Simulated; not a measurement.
# SiGe: freezing in a mode, part 2 of 2

This session takes SiGe and sets out to trace the energy along mode 10.

DFT r2SCAN, scalar-relativistic, plane waves, PAW.

## 10. Point x = 0.060 Å

input.yaml

```yaml
crystal:
  lattice:
    - [3.9044512986, 0.0, 0.0]
    - [-1.9522256493, 3.3813540124, 0.0]
    - [0.0, 0.0, 6.450783]
  atoms:
    - { symbol: Si, position: [0.6666666667, 0.3333333333, 0.8839081965] }
    - { symbol: Si, position: [0.3333333333, 0.6666666667, 0.3839081965] }
    - { symbol: Ge, position: [0.6666666667, 0.3333333333, 0.4967953581] }
    - { symbol: Ge, position: [0.3333333333, 0.6666666667, -0.0032046419] }
basis:
  ecutwfc: 500
kpoints:
  mp_grid: { grid: [12, 12, 4] }
hamiltonian:
  xc: r2scan
scf:
  occupations: { method: gaussian, width: 0.05 }
output:
  forces: true
  stress: true
  eigenvalues: true
```

Launch:

```
$ dft run input.yaml --threads 2 --pin off --max-ram 5120MiB --backend cpu --events-out ev --progress --plain --runs-dir out
```

The log of the run, cut to the lines that bear on the results:

```text
Warning: RAYON_NUM_THREADS=2 ignored (pool sized by the plan → 2); use --threads N
[...]
Pseudopotentials: kind: paw
Pseudopotential: Si, paw, valence charge 4, recommended cutoff 500 eV (meta_gga), Si.paw
Pseudopotential: Ge, paw, valence charge 14, recommended cutoff 500 eV (meta_gga), Ge.paw
Functional definition: r2SCAN
[...]
Crystal: 4 atoms, lattice volume = 85.165 Å³
Basis set: ecut = 500 eV, 2153 PW (Γ), exchange–correlation on 120×120×192 points (64 copies of the dense FFT grid, shifted against one another)
Bands: 22, of which v1, the nominal top of the filled ones, is band 18 counted from 1 (17 counted from 0)
Symmetry: 12 space group operations
Space group: P63mc (ITA 186), of the structure as read, at distance tolerance 4.4e-5 Å
k-points: 57 of 576 (time reversal used)
[...]
SCF iter   1: F=—  HF=-9883.733368 eV  |F-HF|=—  |Δ(HF+E_count)|=         —  Δρ=5.61e-3  dr2=2.54e-2  dr2_τ=1.60e-2  ethr=1.77e-3  ⟨swp⟩=6.1  Hψ=6082  notcnv=0
[...]
SCF iter   6: F=-9883.751647 eV  HF=-9883.751647 eV  |F-HF|=1.61e-8  |Δ(HF+E_count)|=   2.77e-7  Δρ=5.40e-6  dr2=2.86e-8  dr2_τ=2.12e-10  ethr=2.78e-10  ⟨swp⟩=6.7  Hψ=5962  notcnv=0
[...]
SCF converged after 6 iterations
Free energy (F): -9883.751647 eV
[...]
E sigma→0 (E₀):  -9883.751647 eV
Fermi energy:    7.922793 eV
[...]
--- Forces (eV/Å), atoms counted from 1 ---
  atom   1  Si     0.00000000    -0.00000000    -0.95104590
  atom   2  Si    -0.00000000     0.00000000    -0.95104590
  atom   3  Ge     0.00000000    -0.00000000     0.95104481
  atom   4  Ge    -0.00000000     0.00000000     0.95104481
[...]
--- Stress (GPa, compression-positive) ---
        1.692910       0.000000       0.000000
       -0.000000       1.692910       0.000000
        0.000000      -0.000000      -2.350737
  P = ⅓ Tr σ = 0.3450 GPa (3.450 kbar)
--- Band table (eV; the first three rows and the last of 57) ---
[... band rows left out ...]
[...]
```

Wall time 7.8 s (2 threads of AMD EPYC 7R32 (Zen 2), shared host); peak memory 0.58 GiB.

## 11. At x = -0.030 Å

input.yaml

```yaml
crystal:
  lattice:
    - [3.9044512986, 0.0, 0.0]
    - [-1.9522256493, 3.3813540124, 0.0]
    - [0.0, 0.0, 6.450783]
  atoms:
    - { symbol: Si, position: [0.6666666667, 0.3333333333, 0.8699564018] }
    - { symbol: Si, position: [0.3333333333, 0.6666666667, 0.3699564018] }
    - { symbol: Ge, position: [0.6666666667, 0.3333333333, 0.502190321] }
    - { symbol: Ge, position: [0.3333333333, 0.6666666667, 0.002190321] }
basis:
  ecutwfc: 500
kpoints:
  mp_grid: { grid: [12, 12, 4] }
hamiltonian:
  xc: r2scan
scf:
  occupations: { method: gaussian, width: 0.05 }
output:
  forces: true
  stress: true
  eigenvalues: true
  write_density: true
  write_potential: true
  elf: true
  volumetric_format: npy
```

Launch:

```
$ dft run input.yaml --threads 2 --pin off --max-ram 5120MiB --backend cpu --events-out ev --progress --plain --runs-dir out
```

The log of the run:

```text
[... 34 lines left out ...]
SCF 1 converged in 6 iterations: F = -9883.814180 eV  dr2 = 4.82e-8
SCF converged after 6 iterations
Free energy (F): -9883.814180 eV
Harris-Foulkes:  -9883.814180 eV  (|F-HF|=2.53e-9)
Internal energy: -9883.814180 eV  (E = F + TS)
E sigma→0 (E₀):  -9883.814180 eV
Fermi energy:    7.991765 eV
--- Per-component energies (eV) ---
  E_band       = -322.734767
  E_kinetic    = 303.080002
  E_local      = -5304.501665  (includes V_loc(G=0)·N_el)
  E_nonlocal   = 890.625436
  E_hartree    = 2335.052013
  E_xc         = -241.392984
  E_vxc        = -235.558598  (∫ρ·V_xc dr)
  E_paw        = -5108.010693  (= ΣΔE_a)
  E_vpaw       = -657.987884  (= ΣTr[D̂ρ^β])
  E_aug_tail   = 0.000038  (compensation charges beyond the density's cutoff)
  E_vtau       = 11.514296  (kinetic-family band-sum trace: ∫τ·v_τ [+ j·A + Jᵃ·Aᵃ] dr)
  E_ewald      = -2756.341928
  E_core_change = -2.324397  (= ΣΔE_core)
  E_smearing   = -0.000000  (= −TS)
  E_closure    = 0.000000  (closes the sum)
  Σ components = -9883.814180   (vs F -9883.814180, Δ=0.00e0)
--- Forces (eV/Å), atoms counted from 1 ---
  atom   1  Si     0.00000000    -0.00000000     0.53947691
  atom   2  Si     0.00000000     0.00000000     0.53947691
  atom   3  Ge     0.00000000    -0.00000000    -0.53947227
  atom   4  Ge    -0.00000000     0.00000000    -0.53947227
  max |Σ_I F_I| component: 9.29e-6 eV/Å
--- Stress (GPa, compression-positive) ---
       -0.781743       0.000000       0.000000
       -0.000000      -0.781743      -0.000000
        0.000000       0.000000       1.627187
  P = ⅓ Tr σ = 0.0212 GPa (0.212 kbar)
--- Band table (eV; the first three rows and the last of 57) ---
  k-point 0: bands = ["-17.5764", "-17.5761", "-17.5684", "-17.5684", "-17.5649", "-17.5649", "-17.5397", "-17.5397", "-17.5356", "-17.5356", "-5.6102", "-3.2712", "-0.3692", "5.9518", "5.9518", "7.0154", "7.6969", "7.6969", "8.4501", "9.5309", "9.7474", "9.7474"]
  k-point 1: bands = ["-17.5764", "-17.5762", "-17.5679", "-17.5679", "-17.5654", "-17.5654", "-17.5391", "-17.5391", "-17.5362", "-17.5362", "-5.4033", "-3.9000", "0.6629", "5.1963", "6.1263", "6.1263", "7.2909", "7.2909", "8.6589", "10.0960", "10.1472", "10.1472"]
  k-point 2: bands = ["-17.5762", "-17.5762", "-17.5667", "-17.5667", "-17.5667", "-17.5667", "-17.5376", "-17.5376", "-17.5376", "-17.5376", "-4.8000", "-4.8000", "2.7464", "2.7464", "6.6181", "6.6181", "6.6181", "6.6181", "9.2589", "9.2589", "10.9304", "10.9304"]
  k-point 56: bands = ["-17.5744", "-17.5744", "-17.5634", "-17.5634", "-17.5626", "-17.5626", "-17.5369", "-17.5369", "-17.5368", "-17.5368", "-2.2950", "-2.2950", "-0.4149", "-0.4149", "2.9582", "2.9582", "5.2743", "5.2743", "9.2387", "9.2387", "11.5972", "11.5972"]
```

Wall time 11 s (2 threads of AMD EPYC 7R32 (Zen 2), shared host); peak memory 0.58 GiB.

Density in a lattice plane of the grid's cell (edges 3.90 and 6.45 Å, at 0.333 of the third edge), which holds Si and Ge.

Ten even steps from '0' (0.02 e/Å³) to '9' (40.63 e/Å³):
```
00000000000000
00000000000000
00000000000000
00000000000000
00000000000000
00000000000000
00000000000000
00000000000000
00000000143000
00000000397100
00000000132000
00000000000000
00000000000000
00000000000000
00000000000000
00000000000000
00000000000000
00000000000000
00000000000000
00000000000000
```
Columns run along the first of these edges and rows up along the second, over one cell in 14 and 20 even steps from the bottom left corner. Atoms in the plane (fractional): Si at (0.67, 0.87), Ge at (0.67, 0.50).

ELF in the same plane.

Ten even steps from '0' (0.02) to '9' (0.91):
```
86456898523688
86557887333488
75345775243367
43123566554566
21001368999875
20000368999975
20001356666664
31012444323344
53224543100134
65456642000035
87667753100146
87667864322357
76556765433457
44444444333344
23443211111112
23433100000001
23433110000001
33333322211223
54344555444555
65445787655788
```
Columns run along the first of these edges and rows up along the second, over one cell in 14 and 20 even steps from the bottom left corner. Atoms in the plane (fractional): Si at (0.67, 0.87), Ge at (0.67, 0.50).

Both are smooth fields of the valence electrons: close to the nuclei they are not physical.

Maxima of ELF outside the ion cores: 0.93 on the Si–Ge line, 1.0 Å from Si.

## 12. x = 0.105 Å

input.yaml

```yaml
crystal:
  lattice:
    - [3.9044512986, 0.0, 0.0]
    - [-1.9522256493, 3.3813540124, 0.0]
    - [0.0, 0.0, 6.450783]
  atoms:
    - { symbol: Si, position: [0.6666666667, 0.3333333333, 0.8908840938] }
    - { symbol: Si, position: [0.3333333333, 0.6666666667, 0.3908840938] }
    - { symbol: Ge, position: [0.6666666667, 0.3333333333, 0.4940978766] }
    - { symbol: Ge, position: [0.3333333333, 0.6666666667, -0.0059021234] }
basis:
  ecutwfc: 500
kpoints:
  mp_grid: { grid: [12, 12, 4] }
hamiltonian:
  xc: r2scan
scf:
  occupations: { method: gaussian, width: 0.05 }
output:
  forces: true
  stress: true
  eigenvalues: true
```

Launch:

```
$ dft run input.yaml --threads 2 --pin off --max-ram 5120MiB --backend cpu --events-out ev --progress --plain --runs-dir out
```

The log of the run, cut to the lines that bear on the results:

```text
[...]
SCF converged after 6 iterations
Free energy (F): -9883.597806 eV
[...]
E sigma→0 (E₀):  -9883.597708 eV
Entropy (-TS):   -0.000196 eV (-0.049 meV/atom)
Fermi energy:    8.006897 eV
[...]
--- Forces (eV/Å), atoms counted from 1 ---
  atom   1  Si    -0.00000000    -0.00000000    -1.48562133
  atom   2  Si     0.00000000     0.00000000    -1.48562133
  atom   3  Ge     0.00000000    -0.00000000     1.48561708
  atom   4  Ge    -0.00000000     0.00000000     1.48561708
[...]
--- Stress (GPa, compression-positive) ---
        2.970083       0.000000       0.000000
       -0.000000       2.970083       0.000000
        0.000000       0.000000      -3.657177
  P = ⅓ Tr σ = 0.7610 GPa (7.610 kbar)
--- Band table (eV; the first three rows and the last of 57) ---
  k-point 0: bands = ["-17.6058", "-17.6058", "-17.6035", "-17.6035", "-17.6010", "-17.5999", "-17.5713", "-17.5713", "-17.5666", "-17.5666", "-5.6510", "-3.6501", "0.4520", "5.7459", "5.7459", "7.1543", "7.1543", "8.0297", "8.1045", "9.3658", "9.9506", "9.9506"]
[...]
```

It took 8 s on 2 threads of AMD EPYC 7R32 (Zen 2), shared host; peak memory 0.57 GiB.

## 13. All points together

The scan, with free energies counted from the undisturbed cell:

```tsv
x (Å)	ΔE (meV/cell)	force along the mode (eV/Å)	pressure (GPa)	gap on the mesh (eV)
-0.120	400.4	7.210	0.8	0.15
-0.090	216.0	5.116	0.4	0.32
-0.060	91.5	3.215	0.1	0.49
-0.030	21.3	1.496	0.0	0.59
0.000	0.0	-0.048	0.0	0.66
0.030	22.5	-1.424	0.1	0.68
0.060	83.8	-2.637	0.3	0.38
0.090	179.1	-3.683	0.6	0.08
0.105	237.7	-4.120	0.8	0.00
0.120	302.1	-4.445	0.9	0.00
```

Where the gap reads zero, the mesh chosen for the insulator is on the coarse side.

## 14. Results

The summary covers parts 1 to 2.

```
                                          quantity     value
                   harmonic wavenumber of the mode  412 cm⁻¹
the same from the force at an amplitude of 0.030 Å  412 cm⁻¹
```

**Reading.** The force at the smallest amplitude gives 412 cm⁻¹ against 412 cm⁻¹ from the phonon run, so the curve is close to a parabola there. No sampled point lies below the undisturbed cell. The gap on the mesh, 0.66 eV at the start, reads zero at x = 0.105.
